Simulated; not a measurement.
# C₂H₁₂B₂N₂: a spread of methods and bases, part 2 of 2

Gaussian basis; the settings change from run to run. Earlier steps stand in the parts before.

### Step 7. wB97X-V/def2-mTZVPP

in.yaml reads:

```yaml
crystal:
  periodic: [false, false, false]
  atoms:
    - {symbol: C, position_ang: [-0.160666, -1.405900, 1.673217]}
    - {symbol: B, position_ang: [0.828384, -0.533941, 0.777436]}
    - {symbol: N, position_ang: [0.623633, -0.758755, -0.798455]}
    - {symbol: B, position_ang: [0.276281, 0.803374, -0.921013]}
    - {symbol: C, position_ang: [-1.187792, 1.082046, -1.486507]}
    - {symbol: N, position_ang: [0.393650, 1.007045, 0.666636]}
    - {symbol: H, position_ang: [-1.213364, -1.298007, 1.377992]}
    - {symbol: H, position_ang: [0.079950, -2.472500, 1.615526]}
    - {symbol: H, position_ang: [-0.094997, -1.128735, 2.730443]}
    - {symbol: H, position_ang: [2.004312, -0.611351, 1.055318]}
    - {symbol: H, position_ang: [-0.139729, -1.379206, -1.038836]}
    - {symbol: H, position_ang: [1.446655, -1.057620, -1.301309]}
    - {symbol: H, position_ang: [1.180531, 1.384082, -1.478800]}
    - {symbol: H, position_ang: [-1.271314, 0.800601, -2.541339]}
    - {symbol: H, position_ang: [-1.446254, 2.144329, -1.426377]}
    - {symbol: H, position_ang: [-1.968336, 0.530711, -0.944517]}
    - {symbol: H, position_ang: [1.090919, 1.673690, 0.964880]}
    - {symbol: H, position_ang: [-0.479765, 1.231538, 1.127305]}
basis:
  gaussian: {orbitals: def2-mTZVPP}
hamiltonian: {xc: {name: wB97X-V}}
```

The run is started by

```console
$ dft run in.yaml --threads 4 --pin off --events-out ev --progress --plain --max-ram 11315MiB
```

The log of the run:

```text
Functional definition: wB97X-V
  name "wB97X-V"
  cite "Mardirossian & Head-Gordon, Phys. Chem. Chem. Phys. 16, 9904 (2014) doi:10.1039/C3CP54374A"
  cite "Becke, J. Chem. Phys. 107, 8554 (1997) doi:10.1063/1.475007"
  cite "Vydrov & Van Voorhis, J. Chem. Phys. 133, 244103 (2010) doi:10.1063/1.3521275"
  parameter omega = 0.3/bohr
  parameter cx = 0.167
  parameter cx1 = 0.603
  parameter cx2 = 1.194
  parameter css0 = 0.556
  parameter css1 = -0.257
  parameter cos0 = 1.219
  parameter cos1 = -1.850
  parameter b = 6.0
  parameter c = 0.01
  exchange = spin_sum(e_x_unif_sr(omega)*poly(b97_u_x, 1 - cx, cx1, cx2)) + cx*exact_x_sr(omega) + exact_x_lr(omega)
  correlation = spin_sum(e_c_pw_same_spin*poly(b97_u_same, css0, css1))
      + integral(e_c_pw_opposite_spin*poly(b97_u_opposite, cos0, cos1)) + vv10(b, c)
1720 factors; their error is unknown
404 factors; integrals over basis functions are off by at most 5.9e-6 eV
mean field evaluation 1: about -6598.0105 eV, gradient 6.3e1 eV
mean field evaluation 2: about -6601.2527 eV, gradient 5.0e1 eV
mean field evaluation 4: about -6606.1832 eV, gradient 2.2e0 eV
mean field evaluation 8: about -6606.1921 eV, gradient 8.5e-2 eV
mean field evaluation 16: about -6606.1727 eV, gradient 7.3e-5 eV
mean field -6606.17267061 eV, -242.7723678204 hartree, gradient 7.3e-5 eV, S^2 0.000000; 0 other end points of the search recorded, 0 dependent functions left out
reference -6606.17266829 eV, -242.7723677350 hartree; 24, 24 occupied and 160, 160 virtual orbitals, 1720 factors
Total energy: -6606.17266829 eV, -242.7723677350 hartree
```

Wall time 6.5 s (4 threads of Intel Xeon Platinum 8375C at 2.90GHz, shared host); peak memory 0.52 GiB.

### Step 8. B97M-V/cc-pVTZ

Set apart from the defaults: charge +1, multiplicity 2, density fitting with cc-pVTZ-jkfit, a point charge of 1.00 e beside it.

in.yaml, as its differences from that of step 7:

```diff
@@ -22,3 +22,6 @@
 basis:
-  gaussian: {orbitals: def2-mTZVPP}
-hamiltonian: {xc: {name: wB97X-V}}
+  gaussian: {orbitals: cc-pVTZ, fitting: {mean_field: cc-pVTZ-jkfit}, point_charges: [{charge: 1.00, position_ang: [6.430, -0.808, 0.218]}]}
+total_charge: 1
+magnetization: {spin_polarized: true, initial_magnetization: 1}
+hamiltonian: {xc: {name: B97M-V}}
+output: {forces: true}
```

Same command.

The log of the run:

```text
Functional definition: B97M-V
  name "B97M-V"
  cite "Mardirossian & Head-Gordon, J. Chem. Phys. 142, 074111 (2015) doi:10.1063/1.4907719"
  cite "Becke, J. Chem. Phys. 107, 8554 (1997) doi:10.1063/1.475007"
  cite "Vydrov & Van Voorhis, J. Chem. Phys. 133, 244103 (2010) doi:10.1063/1.3521275"
  # Of w^i u^j: cxij and so on, Table III.
  parameter cx00 = 1.000
  parameter cx01 = 1.308
  parameter cx02 = 1.901
  parameter cx10 = 0.416
  parameter cx11 = 3.070
  parameter css00 = 1.000
  parameter css02 = -1.855
  parameter css10 = -5.668
  parameter css32 = -20.497
  parameter css42 = -20.364
  parameter cos00 = 1.000
  parameter cos01 = 1.573
  parameter cos03 = -6.298
  parameter cos10 = 2.535
  parameter cos32 = -6.427
  parameter b = 6.0
  parameter c = 0.01
  gx(w, u) = cx00 + cx01*u + cx02*u^2 + (cx10 + cx11*u)*w
  gss(w, u) = css00 + css02*u^2 + css10*w + (css32*w^3 + css42*w^4)*u^2
  gos(w, u) = cos00 + cos01*u + cos03*u^3 + cos10*w + cos32*w^3*u^2
  exchange = spin_sum(e_x_unif_s*gx(b97_w, b97_u_x))
  correlation = spin_sum(e_c_pw_mod_same_spin*gss(b97_w, b97_u_same))
      + integral(e_c_pw_mod_opposite_spin*gos(b97_w_opposite, b97_u_opposite)) + vv10(b, c)
834 factors; integrals over basis functions are off by at most 7.0e-1 eV
mean field evaluation 1: about -6570.6183 eV, gradient 7.7e1 eV
mean field evaluation 2: about -6531.1301 eV, gradient 1.1e2 eV
mean field evaluation 4: about -6591.8668 eV, gradient 2.6e1 eV
mean field evaluation 8: about -6596.6723 eV, gradient 1.1e0 eV
mean field evaluation 16: about -6596.6913 eV, gradient 1.3e-2 eV
mean field evaluation 32: about -6596.0595 eV, gradient 7.7e0 eV
mean field -6596.69127894 eV, -242.4239331032 hartree, gradient 1.3e-5 eV, S^2 0.753358; 7 other end points of the search recorded, 0 dependent functions left out
the calculation of the forces begins
reference -6596.69134771 eV, -242.4239356304 hartree; 24, 23 occupied and 324, 325 virtual orbitals, 834 factors
Total energy: -6596.69134771 eV, -242.4239356304 hartree
Atom 0 at    -0.160666    -1.405900     1.673217 Å, force    -1.006641    -0.021893    -0.107968 eV/Å
Atom 1 at     0.828384    -0.533941     0.777436 Å, force     0.183045     0.000899     0.034217 eV/Å
Atom 2 at     0.623633    -0.758755    -0.798455 Å, force     0.052026    -0.725960    -0.553863 eV/Å
Atom 3 at     0.276281     0.803374    -0.921013 Å, force    -0.149825     0.181103    -0.245826 eV/Å
Atom 4 at    -1.187792     1.082046    -1.486507 Å, force    -0.719092    -0.473446     0.480808 eV/Å
Atom 5 at     0.393650     1.007045     0.666636 Å, force    -0.126309     0.655412     0.593062 eV/Å
Atom 6 at    -1.213364    -1.298007     1.377992 Å, force     0.181661    -0.189661     0.255526 eV/Å
Atom 7 at     0.079950    -2.472500     1.615526 Å, force     0.132922     0.219912    -0.378299 eV/Å
Atom 8 at    -0.094997    -1.128735     2.730443 Å, force     0.119313     0.349099    -0.276870 eV/Å
Atom 9 at     2.004312    -0.611351     1.055318 Å, force     0.164269     0.382278    -0.437355 eV/Å
Atom 10 at    -0.139729    -1.379206    -1.038836 Å, force     0.007200    -0.030808    -0.079381 eV/Å
Atom 11 at     1.446655    -1.057620    -1.301309 Å, force    -0.127559    -0.073081    -0.052911 eV/Å
Atom 12 at     1.180531     1.384082    -1.478800 Å, force     0.513749    -0.261247     0.400443 eV/Å
Atom 13 at    -1.271314     0.800601    -2.541339 Å, force     0.345261    -0.291965     0.188721 eV/Å
Atom 14 at    -1.446254     2.144329    -1.426377 Å, force     0.317648    -0.088750     0.362786 eV/Å
Atom 15 at    -1.968336     0.530711    -0.944517 Å, force    -0.074329     0.247077    -0.309650 eV/Å
Atom 16 at     1.090919     1.673690     0.964880 Å, force    -0.085850     0.065968     0.074708 eV/Å
Atom 17 at    -0.479765     1.231538     1.127305 Å, force    -0.005196     0.086770     0.022800 eV/Å
Dipole moment:    -0.234259     0.064405    -0.052267 e Å
```

It took 33 s on 4 threads of Intel Xeon Platinum 8375C at 2.90GHz, shared host; peak memory 1.3 GiB.

Largest force 1.013 eV/Å, ⟨S²⟩ 0.753.

### Step 9. RPBE/def2-TZVPP

This run has coordinates scaled by 0.92, density fitting with cc-pVTZ-jkfit.

in.yaml reads:

```yaml
crystal:
  periodic: [false, false, false]
  atoms:
    - {symbol: C, position_ang: [-0.147813, -1.293428, 1.539359]}
    - {symbol: B, position_ang: [0.762113, -0.491226, 0.715242]}
    - {symbol: N, position_ang: [0.573742, -0.698054, -0.734578]}
    - {symbol: B, position_ang: [0.254179, 0.739104, -0.847332]}
    - {symbol: C, position_ang: [-1.092769, 0.995483, -1.367586]}
    - {symbol: N, position_ang: [0.362158, 0.926481, 0.613305]}
    - {symbol: H, position_ang: [-1.116295, -1.194167, 1.267753]}
    - {symbol: H, position_ang: [0.073554, -2.274700, 1.486284]}
    - {symbol: H, position_ang: [-0.087397, -1.038436, 2.512008]}
    - {symbol: H, position_ang: [1.843967, -0.562443, 0.970892]}
    - {symbol: H, position_ang: [-0.128551, -1.268870, -0.955729]}
    - {symbol: H, position_ang: [1.330922, -0.973011, -1.197204]}
    - {symbol: H, position_ang: [1.086089, 1.273356, -1.360496]}
    - {symbol: H, position_ang: [-1.169609, 0.736552, -2.338032]}
    - {symbol: H, position_ang: [-1.330553, 1.972782, -1.312267]}
    - {symbol: H, position_ang: [-1.810869, 0.488254, -0.868955]}
    - {symbol: H, position_ang: [1.003645, 1.539795, 0.887689]}
    - {symbol: H, position_ang: [-0.441384, 1.133015, 1.037121]}
basis:
  gaussian: {orbitals: def2-TZVPP, fitting: {mean_field: cc-pVTZ-jkfit}}
hamiltonian: {xc: {name: RPBE}}
```

Same command.

The log of the run:

```text
Functional definition: RPBE
  name "RPBE"
  cite "Hammer, Hansen & Nørskov, Phys. Rev. B 59, 7413 (1999) doi:10.1103/PhysRevB.59.7413"
  cite "Perdew, Burke & Ernzerhof, Phys. Rev. Lett. 77, 3865 (1996) doi:10.1103/PhysRevLett.77.3865"
  parameter kappa = 0.804
  parameter beta = 0.06672455060314922
  exchange = rpbe_x(kappa = kappa, mu = beta*pi^2/3)
  correlation = pbe_c(beta = beta)
834 factors; integrals over basis functions are off by at most 6.6e-1 eV
mean field evaluation 1: about -6573.4529 eV, gradient 1.2e2 eV
mean field evaluation 2: about -6481.3021 eV, gradient 2.2e2 eV
mean field evaluation 4: about -6603.8860 eV, gradient 1.8e1 eV
mean field evaluation 8: about -6604.5428 eV, gradient 2.6e-1 eV
mean field evaluation 16: about -6604.5430 eV, gradient 5.0e-5 eV
mean field -6604.54295119 eV, -242.7124767361 hartree, gradient 5.0e-5 eV, S^2 0.000000; 0 other end points of the search recorded, 0 dependent functions left out
reference -6604.54300318 eV, -242.7124786468 hartree; 24, 24 occupied and 330, 330 virtual orbitals, 834 factors
Total energy: -6604.54300318 eV, -242.7124786468 hartree
```

Wall time 4.1 s (4 threads of Intel Xeon Platinum 8375C at 2.90GHz, shared host); peak memory 0.73 GiB.

### Step 10. The runs in one table

| level | charge | multiplicity | geometry | functions | energy (eV) | time |
| --- | --- | --- | --- | --- | --- | --- |
| B2PLYP/STO-3G | 0 | 1 | relaxed | 42 | -6513.180 | 2.1 s |
| RPA/6-31G* | 0 | 1 | scaled | 114 | -6592.478 | 1.8 s |
| wB97X-V/6-31G* | 1 | 2 | relaxed | 114 | -6593.831 | 17 s |
| B2GP-PLYP/aug-pcseg-2 | 0 | 1 | relaxed | 552 | -6600.787 | 44 s |
| r2SCAN/ANO-RCC-VTZP | 0 | 1 | relaxed, point charge | 348 | -6605.475 | 25 s |
| wB97X-V/def2-mTZVPP | 0 | 1 | relaxed | 184 | -6606.173 | 6.5 s |
| B97M-V/cc-pVTZ | 1 | 2 | relaxed, point charge | 348 | -6596.691 | 33 s |
| RPBE/def2-TZVPP | 0 | 1 | scaled | 354 | -6604.543 | 4.1 s |

### Step 11. What came out

The summary covers parts 1 to 2.

| quantity | value |
| --- | --- |
| runs | 8 |
| quickest | RPA/6-31G*, 1.8 s |
| slowest | B2GP-PLYP/aug-pcseg-2, 44 s |
| spread of total energies, same state and geometry | 93.0 eV |
| dipole, same state and geometry | 0.22 to 0.22 D |

In words: Run time spans a factor of 25, from RPA/6-31G* to B2GP-PLYP/aug-pcseg-2. The jobs differ in tasks and options as well as level. The totals spread over 93 eV; they can't be compared across methods or bases. At the PBE0-D4/def2-TZVP geometry and in the same state, the sound runs without point charges leave forces up to 2.43 eV/Å (B2PLYP/STO-3G).
